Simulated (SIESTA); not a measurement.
# MoPd under changes of volume

One of the cells (15.801 Å³/atom); the others are scaled copies at fixed shape and fractional positions:

```
CELL_PARAMETERS angstrom
1.39686 0.80648 4.67553
-1.39686 0.80648 4.67553
0.00000 -1.61295 4.67553
ATOMIC_POSITIONS crystal
Pd 0.50000 0.50000 0.50000
Mo 0.00000 0.00000 0.00000
```

The cell comes from a database or a generator and needn't be the stable form of this composition.

* Program: SIESTA 5.4.2
* Functional: PBE
* Potentials or basis: PseudoDojo 0.4 standard (PBE files)
* Basis: DZP (energy shift 0.003 Ry; two zetas on semicore shells)
* Grid cutoff: 800 Ry
* Energy shift: 0.003 Ry
* k mesh: 11 × 11 × 11
* Occupations: fermi-dirac, width 0.05 eV
* Spin: no spin polarisation

```csv
volume (Å³/atom),energy over the lowest point (meV/atom),pressure (GPa)
14.562,39.60,16.2
14.872,?,?
15.182,0.13,4.8
15.801,0.00,-4.1
16.111,11.84,-7.8
16.421,30.43,-11.2
```

Q: What does the run at 14.872 Å³/atom give?

A: Energy over the lowest point 14.39 meV/atom; pressure 10.2 GPa.

Worked out: A Birch-Murnaghan fit of order 3 (a polynomial in V^(-2/3)) to the other rows has its minimum at 15.49 Å³/atom with B0 = V·E''(V) = 223 GPa and B' = 5.3 at fixed shape and positions, which overstates the stiffness. It gives 14.31 meV/atom at 14.872 Å³/atom, against the run's 14.39, and -dE/dV = 10.1 GPa, against 10.2.

Energies are extrapolated to zero smearing.

Caveats: the basis of atomic orbitals isn't converged, which shifts pressures, moduli and gaps.

Timing: 6 timed runs behind this (PBE single point; inputs of 2 atoms) took 3.9 to 12 min of wall time each (median 4.8 min), on one thread of AMD EPYC 7R43 (Zen 3) or Intel Xeon 6975P-C (Granite Rapids). Launch command of the longest: `siesta MoPd.fdf > MoPd.out 2>&1`. The hosts were shared with other jobs, which can slow a run.
